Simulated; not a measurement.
# Mg2P2O7: one candidate structure, part 2 of 4

Aim: relax Mg2P2O7 from this start, structure reported for this formula (C2/m, No. 12), and see where it ends.

DFT PBE, scalar-relativistic, plane waves, PAW. The steps go on from the part before.

## Step 3: Rough relaxation on the coarse mesh

Edit input.yaml of step 2 so:

```diff
@@ -30 +30,6 @@
   eigenvalues: true
+relax:
+  adjacent_minimum: "off"
+  f_tol: 0.04
+  max_steps: 70
+  cell: { stress_tol: 0.4 }
```

Launch:

```
> dft run input.yaml --threads 1 --pin off --max-ram 2560MiB --backend cpu --events-out ev --progress --plain --runs-dir out
```

Log:

```text
Warning: RAYON_NUM_THREADS=1 ignored (pool sized by the plan → 1); use --threads N
Engine: dft, aarch64-unknown-linux-gnu
Pseudopotentials: kind: paw
Pseudopotential: Mg, paw, valence charge 10, recommended cutoff 420 eV (normal), Mg.paw
Pseudopotential: P, paw, valence charge 5, recommended cutoff 420 eV (normal), P.paw
Pseudopotential: O, paw, valence charge 6, recommended cutoff 420 eV (normal), O.paw
Functional definition: PBE
  parameter kappa = 0.804
  parameter beta = 0.06672455060314922
  exchange = pbe_x(kappa = kappa, mu = beta*pi^2/3)
  correlation = pbe_c(beta = beta)
Crystal: 11 atoms, lattice volume = 117.537 Å³
Basis set: ecut = 420 eV, 2321 PW (Γ), exchange–correlation on 72×72×64 points (8 copies of the dense FFT grid, shifted against one another)
Bands: 47, of which v1, the nominal top of the filled ones, is band 36 counted from 1 (35 counted from 0)
Symmetry: 4 space group operations
Space group: C2/m (ITA 12), of the structure as read, at distance tolerance 4.9e-5 Å
k-points: 24 of 64
Non-local potential: Mg, projectors of the file, l = 0: 3, l = 1: 2, l = 2: 1
Non-local potential: P, projectors of the file, l = 0: 2, l = 1: 2, l = 2: 2
Non-local potential: O, projectors of the file, l = 0: 2, l = 1: 2, l = 2: 1
PAW form: soft (Blöchl's): semilocal exchange-correlation on the pseudo side does not see the compensation charge
PAW one-centre angular grid: Mg, 110 points (default); XC on 64 Gauss nodes
PAW one-centre angular grid: P, 110 points (default); XC on 64 Gauss nodes
PAW one-centre angular grid: O, 110 points (default); XC on 64 Gauss nodes
Initial density: superposition of atomic densities (neutral atoms: chi_scale 0, normalization atom), corrected by the library's trained network
Initial wavefunctions: pseudopotential atomic-orbital guess
Functional: x = pbe(κ = 0.804, μ = 0.2195149727645171), c = pbe(β = 0.06672455060314922)
SCF iter   1: F=—  HF=-9340.346432 eV  |F-HF|=—  |Δ(HF+E_count)|=         —  Δρ=1.67e-3  dr2=1.34e-3  ethr=1.77e-3  ⟨swp⟩=7.6  Hψ=5677  notcnv=0  defer=8
preconditioner: auto → Resta (q_TF=auto, 2.514 Å⁻¹)  ε∞=3.5  [insulator: Δε(μ)=4.520 eV  Ē_g=16.364 eV  σ=0.100 eV  W_gap=1.00  n_scr=32 (ndim 8)  ℏωp=25.6 eV  f_vac=0.057  D(μ)=0.00/eV (n_scr^D=0)  ε∞_Penn≈3.5]
SCF iter   2: F=—  HF=-9340.347528 eV  |F-HF|=—  |Δ(HF+E_count)|=   1.10e-3  Δρ=8.42e-4  dr2=3.10e-4  ethr=1.86e-6  ⟨swp⟩=3.2  Hψ=2764  notcnv=0  defer=18
SCF iter   3: F=—  HF=-9340.348008 eV  |F-HF|=—  |Δ(HF+E_count)|=   4.79e-4  Δρ=4.26e-4  dr2=7.81e-5  ethr=4.30e-7  ⟨swp⟩=2.7  Hψ=2058  notcnv=0  defer=18
SCF iter   4: F=—  HF=-9340.348048 eV  |F-HF|=—  |Δ(HF+E_count)|=   4.05e-5  Δρ=1.29e-4  dr2=9.56e-6  ethr=1.08e-7  ⟨swp⟩=2.0  Hψ=1810  notcnv=0  defer=18
SCF iter   5: F=—  HF=-9340.348063 eV  |F-HF|=—  |Δ(HF+E_count)|=   1.52e-5  Δρ=4.87e-5  dr2=1.38e-6  ethr=1.33e-8  ⟨swp⟩=2.0  Hψ=1737  notcnv=0  defer=18
SCF iter   6: F=—  HF=-9340.348064 eV  |F-HF|=—  |Δ(HF+E_count)|=   2.99e-7  Δρ=2.50e-5  dr2=5.38e-7  ethr=1.92e-9  ⟨swp⟩=2.6  Hψ=2174  notcnv=0  defer=18
SCF iter   7: F=-9340.348063 eV  HF=-9340.348063 eV  |F-HF|=2.16e-9  |Δ(HF+E_count)|=   9.31e-8  Δρ=4.66e-6  dr2=1.70e-8  ethr=1.39e-10  ⟨swp⟩=11.2  Hψ=6144  notcnv=0
SCF 1 converged in 7 iterations: F = -9340.348063 eV  dr2 = 1.70e-8
relax step   1: F+E_penalty+E_count = -9340.34806350 eV  Δ(F+E_penalty+E_count) = +0.000e0 eV  max|allowed force component| = 3.755e0 eV/Å  Δτ_max = 0.0000 Å  P = -1.694 GPa  Ω = 117.537 Å³  (7 SCF iters, dr2 threshold 1.00e-7 eV, accepted)
Crystal: 11 atoms, lattice volume = 120.214 Å³
Basis set: ecut = 420 eV, 2369 PW (Γ), exchange–correlation on 72×72×64 points (8 copies of the dense FFT grid, shifted against one another)
Initial density: handed on by an earlier stage of this run
Initial wavefunctions: those handed on with the density
iter 1 solved again at ethr=1.98e-4 eV; its pass at ethr=3.10e-3 eV (dr2=1.43e-1 eV) is discarded
SCF iter   1: F=—  HF=-9341.122626 eV  |F-HF|=—  |Δ(HF+E_count)|=         —  Δρ=1.40e-2  dr2=1.42e-1  ethr=1.98e-4  ⟨swp⟩=1.8  Hψ=6277  notcnv=0
preconditioner: auto → Resta (q_TF=auto, 2.505 Å⁻¹)  ε∞=3.4  [insulator: Δε(μ)=5.107 eV  Ē_g=16.525 eV  σ=0.100 eV  W_gap=1.00  n_scr=32 (ndim 8)  ℏωp=25.3 eV  f_vac=0.071  D(μ)=0.00/eV (n_scr^D=0)  ε∞_Penn≈3.4]
SCF iter   2: F=—  HF=-9341.091187 eV  |F-HF|=—  |Δ(HF+E_count)|=   3.14e-2  Δρ=6.53e-3  dr2=2.86e-2  ethr=1.98e-4  ⟨swp⟩=3.0  Hψ=1789  notcnv=0
SCF iter   3: F=—  HF=-9341.086120 eV  |F-HF|=—  |Δ(HF+E_count)|=   5.07e-3  Δρ=2.33e-3  dr2=4.75e-3  ethr=3.97e-5  ⟨swp⟩=2.0  Hψ=1752  notcnv=0
SCF iter   4: F=—  HF=-9341.085189 eV  |F-HF|=—  |Δ(HF+E_count)|=   9.30e-4  Δρ=4.92e-4  dr2=3.55e-4  ethr=6.59e-6  ⟨swp⟩=2.0  Hψ=1674  notcnv=0
SCF iter   5: F=—  HF=-9341.085025 eV  |F-HF|=—  |Δ(HF+E_count)|=   1.65e-4  Δρ=1.59e-4  dr2=2.78e-5  ethr=4.92e-7  ⟨swp⟩=2.8  Hψ=2231  notcnv=0  defer=1
SCF iter   6: F=—  HF=-9341.085033 eV  |F-HF|=—  |Δ(HF+E_count)|=   8.72e-6  Δρ=1.11e-4  dr2=1.07e-5  ethr=3.86e-8  ⟨swp⟩=2.2  Hψ=1938  notcnv=0  defer=2
SCF iter   7: F=-9341.085032 eV  HF=-9341.085032 eV  |F-HF|=2.54e-7  |Δ(HF+E_count)|=   1.39e-6  Δρ=1.99e-5  dr2=3.01e-7  ethr=1.53e-9  ⟨swp⟩=8.0  Hψ=6032  notcnv=0
SCF 2 converged in 7 iterations: F = -9341.085032 eV  dr2 = 3.01e-7
relax step   2: F+E_penalty+E_count = -9341.08503215 eV  Δ(F+E_penalty+E_count) = -7.370e-1 eV  max|allowed force component| = 2.291e0 eV/Å  Δτ_max = 0.0918 Å  P = -2.786 GPa  Ω = 120.214 Å³  energy of the carried Pulay correction = -1.173e-2 eV  (7 SCF iters, dr2 threshold 1.10e-6 eV, accepted)
Crystal: 11 atoms, lattice volume = 121.123 Å³
Basis set: ecut = 420 eV, 2383 PW (Γ), exchange–correlation on 72×72×64 points (8 copies of the dense FFT grid, shifted against one another)
iter 1 solved again at ethr=3.16e-4 eV; its pass at ethr=3.10e-3 eV (dr2=2.28e-1 eV) is discarded
SCF iter   1: F=—  HF=-9341.411406 eV  |F-HF|=—  |Δ(HF+E_count)|=         —  Δρ=1.56e-2  dr2=2.28e-1  ethr=3.16e-4  ⟨swp⟩=1.8  Hψ=6355  notcnv=0
preconditioner: auto → Resta (q_TF=auto, 2.502 Å⁻¹)  ε∞=3.2  [insulator: Δε(μ)=5.392 eV  Ē_g=16.869 eV  σ=0.100 eV  W_gap=1.00  n_scr=32 (ndim 8)  ℏωp=25.2 eV  f_vac=0.071  D(μ)=0.00/eV (n_scr^D=0)  ε∞_Penn≈3.2]
SCF iter   2: F=—  HF=-9341.345832 eV  |F-HF|=—  |Δ(HF+E_count)|=   6.56e-2  Δρ=6.71e-3  dr2=4.48e-2  ethr=3.16e-4  ⟨swp⟩=3.0  Hψ=1810  notcnv=0
SCF iter   3: F=—  HF=-9341.333064 eV  |F-HF|=—  |Δ(HF+E_count)|=   1.28e-2  Δρ=2.19e-3  dr2=4.34e-3  ethr=6.23e-5  ⟨swp⟩=2.5  Hψ=1889  notcnv=0
SCF iter   4: F=—  HF=-9341.332282 eV  |F-HF|=—  |Δ(HF+E_count)|=   7.83e-4  Δρ=6.27e-4  dr2=6.75e-4  ethr=6.03e-6  ⟨swp⟩=2.0  Hψ=1736  notcnv=0
SCF iter   5: F=—  HF=-9341.332224 eV  |F-HF|=—  |Δ(HF+E_count)|=   5.78e-5  Δρ=3.00e-4  dr2=8.65e-5  ethr=9.37e-7  ⟨swp⟩=2.1  Hψ=1649  notcnv=0  defer=1
SCF iter   6: F=—  HF=-9341.332221 eV  |F-HF|=—  |Δ(HF+E_count)|=   2.34e-6  Δρ=8.86e-5  dr2=6.11e-6  ethr=1.20e-7  ⟨swp⟩=2.0  Hψ=1800  notcnv=0  defer=2
SCF iter   7: F=-9341.332228 eV  HF=-9341.332227 eV  |F-HF|=5.36e-7  |Δ(HF+E_count)|=   5.67e-6  Δρ=1.83e-5  dr2=3.48e-7  ethr=1.53e-9  ⟨swp⟩=10.5  Hψ=5739  notcnv=0
SCF 3 converged in 7 iterations: F = -9341.332228 eV  dr2 = 3.48e-7
relax step   3: F+E_penalty+E_count = -9341.33222755 eV  Δ(F+E_penalty+E_count) = -2.472e-1 eV  max|allowed force component| = 9.936e-1 eV/Å  Δτ_max = 0.0533 Å  P = +1.420 GPa  Ω = 121.123 Å³  energy of the carried Pulay correction = -1.565e-2 eV  (7 SCF iters, dr2 threshold 1.10e-6 eV, accepted)
Crystal: 11 atoms, lattice volume = 121.468 Å³
iter 1 solved again at ethr=3.28e-5 eV; its pass at ethr=3.10e-3 eV (dr2=2.36e-2 eV) is discarded
SCF iter   1: F=—  HF=-9341.390378 eV  |F-HF|=—  |Δ(HF+E_count)|=         —  Δρ=6.06e-3  dr2=2.37e-2  ethr=3.28e-5  ⟨swp⟩=2.1  Hψ=6445  notcnv=0
preconditioner: auto → Resta (q_TF=auto, 2.501 Å⁻¹)  ε∞=3.3  [insulator: Δε(μ)=5.289 eV  Ē_g=16.748 eV  σ=0.100 eV  W_gap=1.00  n_scr=32 (ndim 8)  ℏωp=25.2 eV  f_vac=0.066  D(μ)=0.00/eV (n_scr^D=0)  ε∞_Penn≈3.3]
SCF iter   2: F=—  HF=-9341.386731 eV  |F-HF|=—  |Δ(HF+E_count)|=   3.65e-3  Δρ=3.10e-3  dr2=6.02e-3  ethr=3.28e-5  ⟨swp⟩=2.5  Hψ=1670  notcnv=0
SCF iter   3: F=—  HF=-9341.386505 eV  |F-HF|=—  |Δ(HF+E_count)|=   2.26e-4  Δρ=9.36e-4  dr2=8.23e-4  ethr=8.36e-6  ⟨swp⟩=2.0  Hψ=1600  notcnv=0
SCF iter   4: F=—  HF=-9341.386476 eV  |F-HF|=—  |Δ(HF+E_count)|=   2.85e-5  Δρ=2.49e-4  dr2=7.62e-5  ethr=1.14e-6  ⟨swp⟩=2.0  Hψ=1759  notcnv=0
SCF iter   5: F=—  HF=-9341.386493 eV  |F-HF|=—  |Δ(HF+E_count)|=   1.69e-5  Δρ=1.12e-4  dr2=1.13e-5  ethr=1.06e-7  ⟨swp⟩=2.0  Hψ=1617  notcnv=0
SCF iter   6: F=-9341.386494 eV  HF=-9341.386493 eV  |F-HF|=6.62e-7  |Δ(HF+E_count)|=   4.13e-7  Δρ=3.26e-5  dr2=8.47e-7  ethr=1.53e-9  ⟨swp⟩=7.9  Hψ=6269  notcnv=0
SCF 4 converged in 6 iterations: F = -9341.386494 eV  dr2 = 8.47e-7
relax step   4: F+E_penalty+E_count = -9341.38649409 eV  Δ(F+E_penalty+E_count) = -5.427e-2 eV  max|allowed force component| = 1.246e-1 eV/Å  Δτ_max = 0.0314 Å  P = -0.104 GPa  Ω = 121.468 Å³  energy of the carried Pulay correction = -1.713e-2 eV  (6 SCF iters, dr2 threshold 1.10e-6 eV, accepted)
Crystal: 11 atoms, lattice volume = 121.256 Å³
Basis set: ecut = 420 eV, 2375 PW (Γ), exchange–correlation on 72×72×64 points (8 copies of the dense FFT grid, shifted against one another)
iter 1 solved again at ethr=2.46e-6 eV; its pass at ethr=3.10e-3 eV (dr2=1.77e-3 eV) is discarded
SCF iter   1: F=—  HF=-9341.392566 eV  |F-HF|=—  |Δ(HF+E_count)|=         —  Δρ=1.65e-3  dr2=1.73e-3  ethr=2.46e-6  ⟨swp⟩=2.7  Hψ=5532  notcnv=0
preconditioner: auto → Resta (q_TF=auto, 2.501 Å⁻¹)  ε∞=3.3  [insulator: Δε(μ)=5.332 eV  Ē_g=16.774 eV  σ=0.100 eV  W_gap=1.00  n_scr=32 (ndim 8)  ℏωp=25.2 eV  f_vac=0.066  D(μ)=0.00/eV (n_scr^D=0)  ε∞_Penn≈3.3]
SCF iter   2: F=—  HF=-9341.392375 eV  |F-HF|=—  |Δ(HF+E_count)|=   1.91e-4  Δρ=9.05e-4  dr2=4.88e-4  ethr=2.41e-6  ⟨swp⟩=2.2  Hψ=1779  notcnv=0
SCF iter   3: F=—  HF=-9341.392420 eV  |F-HF|=—  |Δ(HF+E_count)|=   4.49e-5  Δρ=2.68e-4  dr2=6.99e-5  ethr=6.77e-7  ⟨swp⟩=2.0  Hψ=1714  notcnv=0
SCF iter   4: F=—  HF=-9341.392408 eV  |F-HF|=—  |Δ(HF+E_count)|=   1.18e-5  Δρ=6.02e-5  dr2=3.30e-6  ethr=9.71e-8  ⟨swp⟩=2.0  Hψ=1807  notcnv=0
SCF iter   5: F=-9341.392409 eV  HF=-9341.392409 eV  |F-HF|=4.64e-7  |Δ(HF+E_count)|=   1.62e-6  Δρ=2.99e-5  dr2=8.43e-7  ethr=1.53e-9  ⟨swp⟩=8.9  Hψ=5358  notcnv=0
SCF 5 converged in 5 iterations: F = -9341.392409 eV  dr2 = 8.43e-7
relax step   5: F+E_penalty+E_count = -9341.39240890 eV  Δ(F+E_penalty+E_count) = -5.915e-3 eV  max|allowed force component| = 5.467e-2 eV/Å  Δτ_max = 0.0147 Å  P = +0.008 GPa  Ω = 121.256 Å³  energy of the carried Pulay correction = -1.622e-2 eV  (5 SCF iters, dr2 threshold 1.10e-6 eV, accepted)
Crystal: 11 atoms, lattice volume = 121.248 Å³
iter 1 solved again at ethr=3.87e-7 eV; its pass at ethr=3.10e-3 eV (dr2=2.78e-4 eV) is discarded
SCF iter   1: F=—  HF=-9341.392884 eV  |F-HF|=—  |Δ(HF+E_count)|=         —  Δρ=6.40e-4  dr2=2.99e-4  ethr=3.87e-7  ⟨swp⟩=3.7  Hψ=5437  notcnv=0
preconditioner: auto → Resta (q_TF=auto, 2.501 Å⁻¹)  ε∞=3.3  [insulator: Δε(μ)=5.337 eV  Ē_g=16.774 eV  σ=0.100 eV  W_gap=1.00  n_scr=32 (ndim 8)  ℏωp=25.2 eV  f_vac=0.066  D(μ)=0.00/eV (n_scr^D=0)  ε∞_Penn≈3.3]
SCF iter   2: F=—  HF=-9341.392830 eV  |F-HF|=—  |Δ(HF+E_count)|=   5.41e-5  Δρ=3.41e-4  dr2=8.39e-5  ethr=3.87e-7  ⟨swp⟩=1.2  Hψ=1226  notcnv=0
SCF iter   3: F=—  HF=-9341.392861 eV  |F-HF|=—  |Δ(HF+E_count)|=   3.12e-5  Δρ=1.05e-4  dr2=9.59e-6  ethr=1.17e-7  ⟨swp⟩=2.0  Hψ=1896  notcnv=0
SCF iter   4: F=—  HF=-9341.392859 eV  |F-HF|=—  |Δ(HF+E_count)|=   1.97e-6  Δρ=2.40e-5  dr2=5.13e-7  ethr=1.33e-8  ⟨swp⟩=2.0  Hψ=1728  notcnv=0
SCF iter   5: F=-9341.392859 eV  HF=-9341.392859 eV  |F-HF|=5.77e-9  |Δ(HF+E_count)|=   2.05e-7  Δρ=5.18e-6  dr2=3.45e-8  ethr=2.59e-10  ⟨swp⟩=8.9  Hψ=5132  notcnv=0
SCF 6 converged in 5 iterations: F = -9341.392859 eV  dr2 = 3.45e-8
relax step   6: F+E_penalty+E_count = -9341.39285907 eV  Δ(F+E_penalty+E_count) = -4.502e-4 eV  max|allowed force component| = 1.221e-2 eV/Å  Δτ_max = 0.0042 Å  P = +0.043 GPa  Ω = 121.248 Å³  energy of the carried Pulay correction = -1.619e-2 eV  (5 SCF iters, dr2 threshold 1.87e-7 eV, accepted)
Initial wavefunctions: pseudopotential atomic-orbital guess (no wavefunctions were taken with the density)
iter 1 solved again at ethr=7.89e-8 eV; its pass at ethr=3.10e-3 eV (dr2=5.68e-5 eV) is discarded
SCF iter   1: F=—  HF=-9341.411279 eV  |F-HF|=—  |Δ(HF+E_count)|=         —  Δρ=3.59e-4  dr2=1.89e-5  ethr=7.89e-8  ⟨swp⟩=4.2  Hψ=9191  notcnv=0
preconditioner: auto → Resta (q_TF=auto, 2.501 Å⁻¹)  ε∞=3.3  [insulator: Δε(μ)=5.336 eV  Ē_g=16.775 eV  σ=0.100 eV  W_gap=1.00  n_scr=32 (ndim 8)  ℏωp=25.2 eV  f_vac=0.066  D(μ)=0.00/eV (n_scr^D=0)  ε∞_Penn≈3.3]
SCF iter   2: F=—  HF=-9341.411841 eV  |F-HF|=—  |Δ(HF+E_count)|=   5.63e-4  Δρ=1.72e-4  dr2=4.39e-6  ethr=2.63e-8  ⟨swp⟩=2.0  Hψ=1719  notcnv=0
SCF iter   3: F=—  HF=-9341.412007 eV  |F-HF|=—  |Δ(HF+E_count)|=   1.66e-4  Δρ=5.30e-5  dr2=3.97e-7  ethr=6.10e-9  ⟨swp⟩=2.2  Hψ=1754  notcnv=0
SCF iter   4: F=—  HF=-9341.412021 eV  |F-HF|=—  |Δ(HF+E_count)|=   1.36e-5  Δρ=4.11e-6  dr2=1.13e-8  ethr=5.52e-10  ⟨swp⟩=2.0  Hψ=1834  notcnv=0
SCF iter   5: F=-9341.412021 eV  HF=-9341.412021 eV  |F-HF|=2.21e-9  |Δ(HF+E_count)|=   3.11e-9  Δρ=1.56e-6  dr2=2.06e-9  ethr=9.78e-12  ⟨swp⟩=8.9  Hψ=4936  notcnv=0
SCF 7 converged in 5 iterations: F = -9341.412021 eV  dr2 = 2.06e-9
relax step   7: F+E_penalty+E_count = -9341.41202103 eV  Δ(F+E_penalty+E_count) = -1.916e-2 eV  max|allowed force component| = 1.234e-2 eV/Å  Δτ_max = 0.0000 Å  P = +0.313 GPa  Ω = 121.248 Å³  stress off target by 3.25e-1 GPa  SCF on the basis re-selected at this cell (its energy is not comparable with the rows above)  (5 SCF iters)
basis re-selected at this cell: Δ(F+E_penalty+E_count) = -1.916e-2 eV, ΔP = +0.270 GPa vs the last step (what re-selecting the basis moved, of the pressure what is left beyond the Pulay correction that the steps carried, after the strain that the cell walked since its last selection, with what the two solves' SCF thresholds leave and, on support functions, any second-order correction that the steps lacked; it is no measure of the basis error at this ecutwfc). This SCF's stress stands 3.25e-1 GPa from its target on what of the cell is left free (relax.cell.stress_tol is 4.00e-1 GPa) and its largest allowed force component is 1.23e-2 eV/Å (relax.f_tol is 4.00e-2 eV/Å): within both
SCF converged after 5 iterations
Free energy (F): -9341.412021 eV
Harris-Foulkes:  -9341.412021 eV  (|F-HF|=2.21e-9)
Internal energy: -9341.412021 eV  (E = F + TS)
E sigma→0 (E₀):  -9341.412021 eV
Fermi energy:    7.713115 eV
--- Per-component energies (eV) ---
  E_band       = -801.555494
  E_kinetic    = 1557.480651
  E_local      = -6009.523122  (includes V_loc(G=0)·N_el)
  E_nonlocal   = 586.655066
  E_hartree    = 2128.423803
  E_xc         = -705.654937
  E_vxc        = -866.198581  (∫ρ·V_xc dr)
  E_paw        = -2834.468703  (= ΣΔE_a)
  E_vpaw       = -326.834416  (= ΣTr[D̂ρ^β])
  E_aug_tail   = 0.017637  (compensation charges beyond the density's cutoff)
  E_ewald      = -4064.342416
  E_smearing   = -0.000000  (= −TS)
  E_closure    = -0.000000  (closes the sum)
  Σ components = -9341.412021   (vs F -9341.412021, Δ=0.00e0)
--- Forces (eV/Å), atoms counted from 1 ---
  atom   1  Mg     0.00000000     0.00050228     0.00000000
  atom   2  Mg     0.00000000    -0.00050228    -0.00000000
  atom   3  P      0.01233583     0.00000000     0.00147101
  atom   4  P     -0.01233583    -0.00000000    -0.00147101
  atom   5  O      0.00000000     0.00000000     0.00000000
  atom   6  O      0.00059291     0.00215190    -0.00279086
  atom   7  O     -0.00059291     0.00215190     0.00279086
  atom   8  O     -0.00059291    -0.00215190     0.00279086
  atom   9  O      0.00059291    -0.00215190    -0.00279086
  atom  10  O      0.00233034    -0.00000000     0.00615983
  atom  11  O     -0.00233034     0.00000000    -0.00615983
  max |Σ_I F_I| component: 1.73e-18 eV/Å
--- Stress (GPa, compression-positive) ---
        0.324336      -0.000000      -0.004212
       -0.000000       0.320594      -0.000000
       -0.004184      -0.000000       0.294044
  P = ⅓ Tr σ = 0.3130 GPa (3.130 kbar)
--- Band table (eV; the first three rows and the last of 24) ---
  k-point 0: bands = ["-67.7469", "-67.7458", "-34.5336", "-34.5330", "-34.5044", "-34.4912", "-34.4840", "-34.4800", "-16.0371", "-14.3568", "-13.5238", "-12.5769", "-12.5528", "-12.5378", "-12.3649", "-5.0702", "-2.5881", "-0.7299", "-0.3831", "0.0370", "0.0494", "0.3140", "0.8579", "1.4252", "1.7447", "2.3125", "2.5910", "3.0385", "3.3586", "3.4005", "3.4623", "3.7065", "4.1479", "4.5860", "4.5870", "4.7900", "10.3812", "13.7471", "13.8005", "13.8851", "14.0624", "14.7711", "15.0529", "15.6164", "16.8256", "17.1124", "17.2951"]
  k-point 1: bands = ["-67.7469", "-67.7458", "-34.5336", "-34.5331", "-34.5044", "-34.4911", "-34.4840", "-34.4800", "-15.9763", "-14.3768", "-13.4696", "-12.7197", "-12.5431", "-12.5250", "-12.3928", "-5.1564", "-2.0770", "-1.3396", "-0.6345", "-0.0156", "0.1927", "0.7688", "1.0829", "1.3507", "1.7899", "2.0325", "2.8359", "2.9749", "3.0929", "3.1066", "3.4796", "3.7756", "4.2647", "4.6735", "4.7314", "4.7911", "11.2278", "13.6553", "13.8579", "13.9426", "14.2547", "15.0145", "15.0921", "15.4410", "16.4280", "16.5884", "17.0675"]
  k-point 2: bands = ["-67.7469", "-67.7458", "-34.5337", "-34.5332", "-34.5044", "-34.4911", "-34.4840", "-34.4800", "-15.9108", "-14.4014", "-13.3697", "-12.9437", "-12.4974", "-12.4651", "-12.4649", "-5.2393", "-1.6461", "-1.1697", "-0.8922", "-0.7092", "0.5127", "0.9464", "1.4011", "1.4936", "1.5129", "1.8821", "2.7745", "2.7784", "2.9010", "3.1176", "3.3995", "3.9383", "4.4347", "4.6191", "4.7694", "5.0450", "12.4851", "12.9899", "14.1162", "14.2867", "14.6511", "14.7968", "15.3743", "15.3982", "15.7624", "16.1248", "16.2486"]
  k-point 23: bands = ["-67.7465", "-67.7462", "-34.5351", "-34.5317", "-34.5045", "-34.4911", "-34.4860", "-34.4782", "-15.8501", "-14.4806", "-13.3618", "-12.7474", "-12.6271", "-12.5629", "-12.4716", "-5.0898", "-1.7862", "-1.7425", "-0.7623", "-0.1933", "0.2016", "0.6948", "0.9269", "1.8474", "2.0919", "2.1510", "2.6807", "3.0530", "3.2112", "3.2360", "3.4906", "3.8199", "4.1844", "4.7173", "4.7581", "4.8391", "12.8068", "13.0088", "13.0915", "14.2526", "14.8611", "14.8650", "15.2206", "15.2625", "15.5427", "16.1315", "16.3395"]
--- Relaxed structure (6 steps of the walk, 6 accepted, 1 SCFs on fresh bases) ---
  F+E_penalty+E_count = -9341.41202103 eV   max|allowed force component| = 1.234e-2 eV/Å   (the final SCF, on the basis selected at the relaxed cell)
  cell:  # Å, volume = 121.2485 Å³
    - [3.2729356234260227, -4.191927290832376, 0.0047054751067426735]
    - [3.2729356234260227, 4.191927290832376, 0.0047054751067426735]
    - [-1.100282083020452, 0.0, 4.417124667246037]
  atoms:
    - { symbol: Mg, position: [0.6878178741610813, 0.312182125838919, 0.5] }
    - { symbol: Mg, position: [0.312182125838919, 0.6878178741610813, 0.5] }
    - { symbol: P, position: [0.2188388407164497, 0.2188388407164497, 0.9059090712185196] }
    - { symbol: P, position: [0.7811611592835506, 0.7811611592835506, 0.09409092878148075] }
    - { symbol: O, position: [3.809091103770296e-22, 3.809091103770296e-22, 2.2531399828167866e-21] }
    - { symbol: O, position: [0.07299923256713489, 0.3771467486458445, 0.7200736179038134] }
    - { symbol: O, position: [0.6228532513541556, 0.9270007674328653, 0.27992638209618675] }
    - { symbol: O, position: [0.9270007674328653, 0.6228532513541556, 0.27992638209618675] }
    - { symbol: O, position: [0.3771467486458445, 0.07299923256713489, 0.7200736179038134] }
    - { symbol: O, position: [0.3807958854759254, 0.3807958854759254, 0.21266197432545403] }
    - { symbol: O, position: [0.6192041145240748, 0.6192041145240748, 0.7873380256745462] }
```

Wall time 84 s (1 thread of Arm Neoverse V1, shared host); peak memory 0.41 GiB.

The steps of the relaxation:

| step | energy from step 1 (eV/cell) | largest force component (eV/Å) | pressure (GPa) | volume (Å³) |
| --- | --- | --- | --- | --- |
| 1 | 0.0000 | 3.7549 | -1.69 | 117.54 |
| 2 | -0.7370 | 2.2915 | -2.79 | 120.21 |
| 3 | -0.9842 | 0.9936 | 1.42 | 121.12 |
| 4 | -1.0384 | 0.1246 | -0.10 | 121.47 |
| 5 | -1.0443 | 0.0547 | 0.01 | 121.26 |
| 6 | -1.0448 | 0.0122 | 0.04 | 121.25 |
| 7 | -1.0640 | 0.0123 | 0.31 | 121.25 |

Step 1 is the start. Step 7 repeats the geometry before it on a plane-wave basis chosen anew for that cell, so its energy need not be comparable with the rows above.

Lengths and angles in the start's conventional setting:

|  | before | after | change |
| --- | --- | --- | --- |
| a (Å) | 6.490 | 6.546 | +0.9 % |
| b (Å) | 8.280 | 8.384 | +1.3 % |
| c (Å) | 4.510 | 4.552 | +0.9 % |
| β (°) | 104.08 | 103.91 | -0.2 % |
| volume (Å³/atom) | 10.69 | 11.02 | +3.2 % |
| shortest distance (Å) | 1.548 | 1.536 | -0.8 % |
| space group (0.01 Å) | C2/m | C2/m | same |

Forces and stress were held to the start's 4 operations: a distortion of lower symmetry was not tested.

[end of part 2 of 4]
